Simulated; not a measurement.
# Ge: Fe on a Ge site

What does Fe on a Ge site do to the electrons of Ge (Fd-3m host)? The defect is relaxed in a supercell and its densities are compared with the perfect crystal's.

Method: DFT PBE, scalar-relativistic, plane waves, PAW.

## 1. The system as given

It takes space group Fd-3m (No. 227, cubic). Conventional cell: a = 5.658 Å, b = 5.658 Å, c = 5.658 Å, α = 90.00°, β = 90.00°, γ = 90.00°. Ge (site symmetry -43m) has 4 Ge at 2.45 Å in its first shell of neighbours.

Coordinates:

```
CELL_PARAMETERS angstrom
0.00000 8.48673 8.48673
8.48673 0.00000 8.48673
8.48673 8.48673 0.00000
ATOMIC_POSITIONS crystal
Ge 0.00000 0.00000 0.00000
Ge 0.00000 0.00000 0.33333
Ge 0.00000 0.00000 0.66667
Ge 0.00000 0.33333 0.00000
Ge 0.00000 0.33333 0.33333
Ge 0.00000 0.33333 0.66667
Ge 0.00000 0.66667 0.00000
Ge 0.00000 0.66667 0.33333
Ge 0.00000 0.66667 0.66667
Ge 0.33333 0.00000 0.00000
Ge 0.33333 0.00000 0.33333
Ge 0.33333 0.00000 0.66667
Ge 0.33333 0.33333 0.00000
Ge 0.33333 0.33333 0.33333
Ge 0.33333 0.33333 0.66667
Ge 0.33333 0.66667 0.00000
Ge 0.33333 0.66667 0.33333
Ge 0.33333 0.66667 0.66667
Ge 0.66667 0.00000 0.00000
Ge 0.66667 0.00000 0.33333
Ge 0.66667 0.00000 0.66667
Ge 0.66667 0.33333 0.00000
Ge 0.66667 0.33333 0.33333
Ge 0.66667 0.33333 0.66667
Ge 0.66667 0.66667 0.00000
Ge 0.66667 0.66667 0.33333
Ge 0.66667 0.66667 0.66667
Ge 0.08333 0.08333 0.08333
Ge 0.08333 0.08333 0.41667
Ge 0.08333 0.08333 0.75000
Ge 0.08333 0.41667 0.08333
Ge 0.08333 0.41667 0.41667
Ge 0.08333 0.41667 0.75000
Ge 0.08333 0.75000 0.08333
Ge 0.08333 0.75000 0.41667
Ge 0.08333 0.75000 0.75000
Ge 0.41667 0.08333 0.08333
Ge 0.41667 0.08333 0.41667
Ge 0.41667 0.08333 0.75000
Ge 0.41667 0.41667 0.08333
Ge 0.41667 0.41667 0.41667
Ge 0.41667 0.41667 0.75000
Ge 0.41667 0.75000 0.08333
Ge 0.41667 0.75000 0.41667
Ge 0.41667 0.75000 0.75000
Ge 0.75000 0.08333 0.08333
Ge 0.75000 0.08333 0.41667
Ge 0.75000 0.08333 0.75000
Ge 0.75000 0.41667 0.08333
Ge 0.75000 0.41667 0.41667
Ge 0.75000 0.41667 0.75000
Ge 0.75000 0.75000 0.08333
Ge 0.75000 0.75000 0.41667
Ge 0.75000 0.75000 0.75000
```

The runs take a perfect supercell of 54 atoms; the defect goes to fractional position (0.000, 0.000, 0.000).

## 2. The perfect supercell

input.yaml

```yaml
crystal:
  lattice:
    - [0.0, 8.48673, 8.48673]
    - [8.48673, 0.0, 8.48673]
    - [8.48673, 8.48673, 0.0]
  atoms:
    - { symbol: Ge, position: [0.0, 0.0, 0.0] }
    - { symbol: Ge, position: [0.0, 0.0, 0.333333] }
    - { symbol: Ge, position: [0.0, 0.0, 0.666667] }
    - { symbol: Ge, position: [0.0, 0.333333, 0.0] }
    - { symbol: Ge, position: [0.0, 0.333333, 0.333333] }
    - { symbol: Ge, position: [0.0, 0.333333, 0.666667] }
    - { symbol: Ge, position: [0.0, 0.666667, 0.0] }
    - { symbol: Ge, position: [0.0, 0.666667, 0.333333] }
    - { symbol: Ge, position: [0.0, 0.666667, 0.666667] }
    - { symbol: Ge, position: [0.333333, 0.0, 0.0] }
    - { symbol: Ge, position: [0.333333, 0.0, 0.333333] }
    - { symbol: Ge, position: [0.333333, 0.0, 0.666667] }
    - { symbol: Ge, position: [0.333333, 0.333333, 0.0] }
    - { symbol: Ge, position: [0.333333, 0.333333, 0.333333] }
    - { symbol: Ge, position: [0.333333, 0.333333, 0.666667] }
    - { symbol: Ge, position: [0.333333, 0.666667, 0.0] }
    - { symbol: Ge, position: [0.333333, 0.666667, 0.333333] }
    - { symbol: Ge, position: [0.333333, 0.666667, 0.666667] }
    - { symbol: Ge, position: [0.666667, 0.0, 0.0] }
    - { symbol: Ge, position: [0.666667, 0.0, 0.333333] }
    - { symbol: Ge, position: [0.666667, 0.0, 0.666667] }
    - { symbol: Ge, position: [0.666667, 0.333333, 0.0] }
    - { symbol: Ge, position: [0.666667, 0.333333, 0.333333] }
    - { symbol: Ge, position: [0.666667, 0.333333, 0.666667] }
    - { symbol: Ge, position: [0.666667, 0.666667, 0.0] }
    - { symbol: Ge, position: [0.666667, 0.666667, 0.333333] }
    - { symbol: Ge, position: [0.666667, 0.666667, 0.666667] }
    - { symbol: Ge, position: [0.083333, 0.083333, 0.083333] }
    - { symbol: Ge, position: [0.083333, 0.083333, 0.416667] }
    - { symbol: Ge, position: [0.083333, 0.083333, 0.75] }
    - { symbol: Ge, position: [0.083333, 0.416667, 0.083333] }
    - { symbol: Ge, position: [0.083333, 0.416667, 0.416667] }
    - { symbol: Ge, position: [0.083333, 0.416667, 0.75] }
    - { symbol: Ge, position: [0.083333, 0.75, 0.083333] }
    - { symbol: Ge, position: [0.083333, 0.75, 0.416667] }
    - { symbol: Ge, position: [0.083333, 0.75, 0.75] }
    - { symbol: Ge, position: [0.416667, 0.083333, 0.083333] }
    - { symbol: Ge, position: [0.416667, 0.083333, 0.416667] }
    - { symbol: Ge, position: [0.416667, 0.083333, 0.75] }
    - { symbol: Ge, position: [0.416667, 0.416667, 0.083333] }
    - { symbol: Ge, position: [0.416667, 0.416667, 0.416667] }
    - { symbol: Ge, position: [0.416667, 0.416667, 0.75] }
    - { symbol: Ge, position: [0.416667, 0.75, 0.083333] }
    - { symbol: Ge, position: [0.416667, 0.75, 0.416667] }
    - { symbol: Ge, position: [0.416667, 0.75, 0.75] }
    - { symbol: Ge, position: [0.75, 0.083333, 0.083333] }
    - { symbol: Ge, position: [0.75, 0.083333, 0.416667] }
    - { symbol: Ge, position: [0.75, 0.083333, 0.75] }
    - { symbol: Ge, position: [0.75, 0.416667, 0.083333] }
    - { symbol: Ge, position: [0.75, 0.416667, 0.416667] }
    - { symbol: Ge, position: [0.75, 0.416667, 0.75] }
    - { symbol: Ge, position: [0.75, 0.75, 0.083333] }
    - { symbol: Ge, position: [0.75, 0.75, 0.416667] }
    - { symbol: Ge, position: [0.75, 0.75, 0.75] }
basis:
  ecutwfc: 420
  fft_grid_basis: typed
kpoints:
  mp_grid: { grid: [1, 1, 1] }
hamiltonian:
  xc: pbe
  pseudopotentials: { kind: paw }
scf:
  occupations: { method: gaussian, width: 0.05 }
output:
  forces: true
  stress: false
  eigenvalues: true
  bader: false
  write_density: true
  volumetric_format: npy
```

Started as:

```
dft run input.yaml --threads 8 --pin off --max-ram 16384MiB --backend cpu --events-out ev --progress --plain --runs-dir out
```

The log of the run, cut to the lines that bear on the results:

```text
Warning: the atoms were moved onto the symmetric positions of the space group found under crystal.symmetry.tolerance 1.0e-5 (fractional; no operation is sought that the atoms, as they stand in a round, miss by more than twice it, and no atom is moved by as much as it), and the run uses [...]
Warning: RAYON_NUM_THREADS=8 ignored (pool sized by the plan → 8); use --threads N
[...]
Pseudopotentials: kind: paw
Pseudopotential: Ge, paw, valence charge 14, recommended cutoff 420 eV (normal), Ge.paw
Functional definition: PBE
[...]
Crystal: 54 atoms, lattice volume = 1222.506 Å³
Basis set: ecut = 420 eV, 23973 PW (Γ), exchange–correlation on 162×162×162 points (8 copies of the dense FFT grid, shifted against one another)
Bands: 454, of which v1, the nominal top of the filled ones, is band 378 counted from 1 (377 counted from 0)
Symmetry: 1296 space group operations
[...]
SCF iter   7: F=-231907.569050 eV  HF=-231907.569050 eV  |F-HF|=1.16e-10  |Δ(HF+E_count)|=   1.80e-9  Δρ=7.04e-8  dr2=2.70e-11  ethr=1.00e-12  ⟨swp⟩=1.0  Hψ=959  notcnv=0
[...]
SCF converged after 7 iterations
Free energy (F): -231907.569050 eV
[...]
E sigma→0 (E₀):  -231907.531037 eV
Entropy (-TS):   -0.076025 eV (-1.408 meV/atom)
Fermi energy:    8.715950 eV
[...]
--- Forces (eV/Å), atoms counted from 1 ---
  atom   1  Ge    -0.00000000     0.00000000     0.00000000
  atom   2  Ge    -0.00000000     0.00000000     0.00000000
  atom   3  Ge    -0.00000000     0.00000000     0.00000000
  atom   4  Ge    -0.00000000     0.00000000     0.00000000
  atom   5  Ge    -0.00000000     0.00000000     0.00000000
  atom   6  Ge    -0.00000000     0.00000000     0.00000000
  atom   7  Ge    -0.00000000     0.00000000     0.00000000
  atom   8  Ge    -0.00000000     0.00000000     0.00000000
[...]
--- Band table (eV) ---
[...]
```

Wall time 7 s (8 threads of Arm Neoverse V2, shared host); peak memory 1.8 GiB.

## 3. Relaxing the defect cell

Atoms within 3.2 Å of the site are nudged at random by about 0.03 Å, and the nearest get small starting moments, so that symmetry and spin can break.

Changes to input.yaml since step 2:

```diff
@@ -6,3 +6,3 @@
   atoms:
-    - { symbol: Ge, position: [0.0, 0.0, 0.0] }
+    - { symbol: Fe, position: [-0.0002492528, -0.0011369052, 1.90588e-05], spin: 0.5 }
     - { symbol: Ge, position: [0.0, 0.0, 0.333333] }
@@ -33,5 +33,5 @@
     - { symbol: Ge, position: [0.666667, 0.666667, 0.666667] }
-    - { symbol: Ge, position: [0.083333, 0.083333, 0.083333] }
+    - { symbol: Ge, position: [0.0825279592, 0.0788842166, 0.0846858382], spin: 0.5 }
     - { symbol: Ge, position: [0.083333, 0.083333, 0.416667] }
-    - { symbol: Ge, position: [0.083333, 0.083333, 0.75] }
+    - { symbol: Ge, position: [0.0838125325, 0.0821865219, 0.7520022728], spin: 0.5 }
     - { symbol: Ge, position: [0.083333, 0.416667, 0.083333] }
@@ -39,3 +39,3 @@
     - { symbol: Ge, position: [0.083333, 0.416667, 0.75] }
-    - { symbol: Ge, position: [0.083333, 0.75, 0.083333] }
+    - { symbol: Ge, position: [0.0810202458, 0.7486437889, 0.0897543592], spin: 0.5 }
     - { symbol: Ge, position: [0.083333, 0.75, 0.416667] }
@@ -51,3 +51,3 @@
     - { symbol: Ge, position: [0.416667, 0.75, 0.75] }
-    - { symbol: Ge, position: [0.75, 0.083333, 0.083333] }
+    - { symbol: Ge, position: [0.7509225586, 0.0816220067, 0.0857490002], spin: 0.5 }
     - { symbol: Ge, position: [0.75, 0.083333, 0.416667] }
@@ -60,2 +60,4 @@
     - { symbol: Ge, position: [0.75, 0.75, 0.75] }
+magnetization:
+  spin_polarized: true
 basis:
@@ -73,5 +75,10 @@
   stress: false
-  eigenvalues: true
+  eigenvalues: false
   bader: false
-  write_density: true
+  write_density: false
   volumetric_format: npy
+  populations: true
+relax:
+  adjacent_minimum: "off"
+  max_steps: 30
+  f_tol: 0.05
```

Started as:

```
dft run input.yaml --threads 8 --pin off --max-ram 16384MiB --backend cpu --events-out ev --progress --plain --runs-dir out
```

The log of the run:

```text
settings of this run that can trade accuracy for cost: output.eigenvalues: false. Do not mix this run's numbers with those of runs without the same settings; the input reference describes each key
Warning: RAYON_NUM_THREADS=8 ignored (pool sized by the plan → 8); use --threads N
Engine: dft, aarch64-unknown-linux-gnu
[... 1 set-up line as earlier in the session ...]
Pseudopotential: Fe, paw, valence charge 16, recommended cutoff 420 eV (normal), Fe.paw
[... 2 set-up lines as earlier in the session ...]
  parameter kappa = 0.804
  parameter beta = 0.06672455060314922
  exchange = pbe_x(kappa = kappa, mu = beta*pi^2/3)
  correlation = pbe_c(beta = beta)
Crystal: 54 atoms, lattice volume = 1222.506 Å³
Basis set: ecut = 420 eV, 23973 PW (Γ), exchange–correlation on 162×162×162 points (8 copies of the dense FFT grid, shifted against one another)
Bands: 457, of which v1, the nominal top of the filled ones, is band 379 counted from 1 (378 counted from 0)
Symmetry: 1 space group operations
Space group: P1 (ITA 1), of the structure as read, at distance tolerance 1.1e-4 Å
Magnetic group: BNS 1.1 (UNI 1), of the structure as read, at distance tolerance 1.1e-4 Å
k-points: 1
Non-local potential: Fe, projectors of the file, l = 0: 3, l = 1: 2, l = 2: 3, l = 3: 1
Non-local potential: Ge, projectors of the file, l = 0: 2, l = 1: 2, l = 2: 3, l = 3: 1
PAW form: soft (Blöchl's): semilocal exchange-correlation on the pseudo side does not see the compensation charge
PAW one-centre angular grid: Fe, 590 points (default); XC on 64 Gauss nodes
PAW one-centre angular grid: Ge, 590 points (default); XC on 64 Gauss nodes
Initial density: superposition of atomic densities (chi_scale 0.1, normalization cell)
Starting moments: Σ|m| = 2.5 μB on 5 of 54 sites
Initial wavefunctions: pseudopotential atomic-orbital guess
Functional: x = pbe(κ = 0.804, μ = 0.2195149727645171), c = pbe(β = 0.06672455060314922)
iter 1 solved again at ethr=2.26e-3 eV; its pass at ethr=3.10e-3 eV (dr2=1.71e1 eV) is discarded
SCF iter   1: F=—  HF=-232089.484538 eV  |F-HF|=—  |Δ(HF+E_count)|=         —  Δρ=2.01e-2 (↑1.97e-2 ↓2.01e-2)  dr2=1.73e1  dr2_m=6.52e-2  M=0.180 μB ∫|m|=1.068 μB  β_m=0.30  ethr=2.26e-3  ⟨swp⟩=1.0  Hψ=4101  notcnv=0
Mixer restart at iter 1: flushing history
preconditioner: auto → Resta (q_TF=auto, 2.519 Å⁻¹)  ε∞=2.7  [insulator: Δε(μ)=0.099 eV  Ē_g=22.228 eV  σ=0.050 eV  W_gap=0.84  n_scr=330 (ndim 8)  ℏωp=29.1 eV  f_vac=0.000  D(μ)=12.97/eV (n_scr^D=58)  ε∞_Penn≈2.7]
spin=Collinear: Resta preconditioning applied to the charge; magnetization (m = ρ↑ − ρ↓) channel mixes plain (no charge-response kernel on spin).
SCF iter   2: F=—  HF=-232091.543958 eV  |F-HF|=—  |Δ(HF+E_count)|=    2.06e0  Δρ=1.53e-2 (↑1.49e-2 ↓1.53e-2)  dr2=9.88e0  dr2_m=4.66e-2  M=0.006 μB ∫|m|=0.971 μB  β_m=0.65  ethr=2.26e-3  ⟨swp⟩=2.0  Hψ=1130  notcnv=0
SCF iter   3: F=—  HF=-232094.624752 eV  |F-HF|=—  |Δ(HF+E_count)|=    3.08e0  Δρ=8.17e-3 (↑7.72e-3 ↓8.17e-3)  dr2=2.99e0  dr2_m=1.91e-3  M=0.000 μB ∫|m|=0.578 μB  β_m=0.54  ethr=1.30e-3  ⟨swp⟩=2.0  Hψ=1828  notcnv=0  defer=138
SCF iter   4: F=—  HF=-232094.296836 eV  |F-HF|=—  |Δ(HF+E_count)|=   3.28e-1  Δρ=4.08e-3 (↑4.08e-3 ↓3.33e-3)  dr2=7.90e-1  dr2_m=3.08e-3  M=0.000 μB ∫|m|=0.539 μB  β_m=0.45  ethr=3.94e-4  ⟨swp⟩=3.0  Hψ=1694  notcnv=0  defer=138
SCF iter   5: F=—  HF=-232094.322741 eV  |F-HF|=—  |Δ(HF+E_count)|=   2.59e-2  Δρ=1.96e-3 (↑1.96e-3 ↓1.50e-3)  dr2=1.50e-1  dr2_m=1.68e-3  M=0.000 μB ∫|m|=0.517 μB  β_m=0.73  ethr=1.04e-4  ⟨swp⟩=3.0  Hψ=1846  notcnv=0  defer=128
SCF iter   6: F=—  HF=-232094.412989 eV  |F-HF|=—  |Δ(HF+E_count)|=         —  Δρ=1.30e-3 (↑9.77e-4 ↓1.30e-3)  dr2=8.30e-3  dr2_m=1.35e-2  M=0.000 μB ∫|m|=0.325 μB  β_m=0.73  ethr=1.98e-5  ⟨swp⟩=2.0  Hψ=1700  notcnv=0  defer=128
SCF iter   7: F=—  HF=-232094.421250 eV  |F-HF|=—  |Δ(HF+E_count)|=   8.26e-3  Δρ=1.05e-3 (↑5.83e-4 ↓1.05e-3)  dr2=3.74e-3  dr2_m=7.24e-3  M=0.000 μB ∫|m|=0.232 μB  β_m=0.69  ethr=1.10e-6  ⟨swp⟩=2.0  Hψ=1538  notcnv=0  defer=128
[... 123 lines left out ...]
    - { symbol: Ge, position: [0.07723686283631961, 0.07693633532393471, 0.07731789945596149] }
    - { symbol: Ge, position: [0.08309289045554229, 0.08286749902909889, 0.417159679942731] }
    - { symbol: Ge, position: [0.07722842668915449, 0.07705006863555482, 0.7684481746775894] }
    - { symbol: Ge, position: [0.08305159004190707, 0.41654595357241153, 0.08350498838951817] }
    - { symbol: Ge, position: [0.08305868679572853, 0.4166954610140971, 0.41721994703921345] }
    - { symbol: Ge, position: [0.08323644399649574, 0.4165591808283021, 0.7502153532663107] }
    - { symbol: Ge, position: [0.07721836169813134, 0.7676627305748948, 0.07776256612567134] }
    - { symbol: Ge, position: [0.0832853742696093, 0.7498885481969246, 0.41694848880567476] }
    - { symbol: Ge, position: [0.08315268070705534, 0.7498773571258917, 0.7503297984993222] }
    - { symbol: Ge, position: [0.4167857962945649, 0.08291590945176766, 0.0834614478880838] }
    - { symbol: Ge, position: [0.41688476069781, 0.08289097343447435, 0.4171920031669194] }
    - { symbol: Ge, position: [0.4167322478241319, 0.08313215825364303, 0.7501626316334323] }
    - { symbol: Ge, position: [0.416816289876117, 0.41665781721628253, 0.08350233999314444] }
    - { symbol: Ge, position: [0.4165420086785473, 0.4164433590376817, 0.41675003631097146] }
    - { symbol: Ge, position: [0.41656595912055777, 0.4164772136970217, 0.750455305354417] }
    - { symbol: Ge, position: [0.41683303148727496, 0.7497970807328942, 0.08343615788636805] }
    - { symbol: Ge, position: [0.4165014686795062, 0.7501316551305165, 0.41689643472905846] }
    - { symbol: Ge, position: [0.41656014044643386, 0.7499041040272809, 0.7503533525135747] }
    - { symbol: Ge, position: [0.7681259891454557, 0.07711021207954816, 0.07739964727012605] }
    - { symbol: Ge, position: [0.7500449548828265, 0.08311865033683025, 0.41683006675358064] }
    - { symbol: Ge, position: [0.7499788130502334, 0.08310289332689569, 0.7501383080942001] }
    - { symbol: Ge, position: [0.7500894115083391, 0.41645549613240307, 0.08340313164588076] }
    - { symbol: Ge, position: [0.7502301786341401, 0.41647650403943576, 0.41678236699674764] }
    - { symbol: Ge, position: [0.7500132367842205, 0.4165416032562095, 0.7501946716076268] }
    - { symbol: Ge, position: [0.7498808313034677, 0.7498354174421793, 0.08341924840271142] }
    - { symbol: Ge, position: [0.7498579957398697, 0.749949689037581, 0.41689058213652597] }
    - { symbol: Ge, position: [0.750007584902693, 0.7499741866467973, 0.7498523897210577] }
--- Löwdin populations: 54 sites ---
  site symbol       q [e]    m [muB]
     0     Fe     15.7875    -0.0000
     1     Ge     13.9879     0.0000
     2     Ge     13.9878     0.0000
     3     Ge     13.9878     0.0000
     4     Ge     13.9885    -0.0000
     5     Ge     13.9877     0.0000
     6     Ge     13.9878     0.0000
     7     Ge     13.9877    -0.0000
     8     Ge     13.9576     0.0000
     9     Ge     13.9879     0.0000
    10     Ge     13.9884    -0.0000
    11     Ge     13.9877     0.0000
    12     Ge     13.9886    -0.0000
    13     Ge     13.9885    -0.0000
    14     Ge     13.9787     0.0000
    15     Ge     13.9877     0.0000
    16     Ge     13.9788     0.0000
    17     Ge     13.9787     0.0000
    18     Ge     13.9879     0.0000
    19     Ge     13.9878     0.0000
    20     Ge     13.9574     0.0000
    21     Ge     13.9877     0.0000
    22     Ge     13.9788     0.0000
    23     Ge     13.9787     0.0000
    24     Ge     13.9576     0.0000
    25     Ge     13.9788     0.0000
    26     Ge     13.9577     0.0000
    27     Ge     14.0449     0.0000
    28     Ge     13.9590     0.0000
    29     Ge     14.0449     0.0000
    30     Ge     13.9591     0.0000
    31     Ge     13.9589     0.0000
    32     Ge     13.9809    -0.0000
    33     Ge     14.0452     0.0000
    34     Ge     13.9806    -0.0000
    35     Ge     13.9806    -0.0000
    36     Ge     13.9590     0.0000
    37     Ge     13.9589     0.0000
    38     Ge     13.9808    -0.0000
    39     Ge     13.9590     0.0000
    40     Ge     13.9756     0.0000
    41     Ge     13.9756     0.0000
    42     Ge     13.9808    -0.0000
    43     Ge     13.9755     0.0000
    44     Ge     13.9805    -0.0000
    45     Ge     14.0451     0.0000
    46     Ge     13.9806    -0.0000
    47     Ge     13.9807    -0.0000
    48     Ge     13.9809    -0.0000
    49     Ge     13.9756     0.0000
    50     Ge     13.9807    -0.0000
    51     Ge     13.9807    -0.0000
    52     Ge     13.9804    -0.0000
    53     Ge     13.9760    -0.0000
  spilling = 0.001480 (of n_electrons = 758.000000)
settings of this run that can trade accuracy for cost: output.eigenvalues: false. Do not mix this run's numbers with those of runs without the same settings; the input reference describes each key
```

Run time: 68 s. Hardware: 8 threads of Arm Neoverse V2, shared host; peak memory 3.1 GiB.

| step | energy from step 1 (eV) | largest force component (eV/Å) |
| --- | --- | --- |
| 1 | 0.000 | 1.256 |
| 2 | -0.509 | 0.248 |
| 3 | -0.551 | 0.035 |
| 4 | -0.551 | 0.035 |

(Continued in part 2 of 3.)
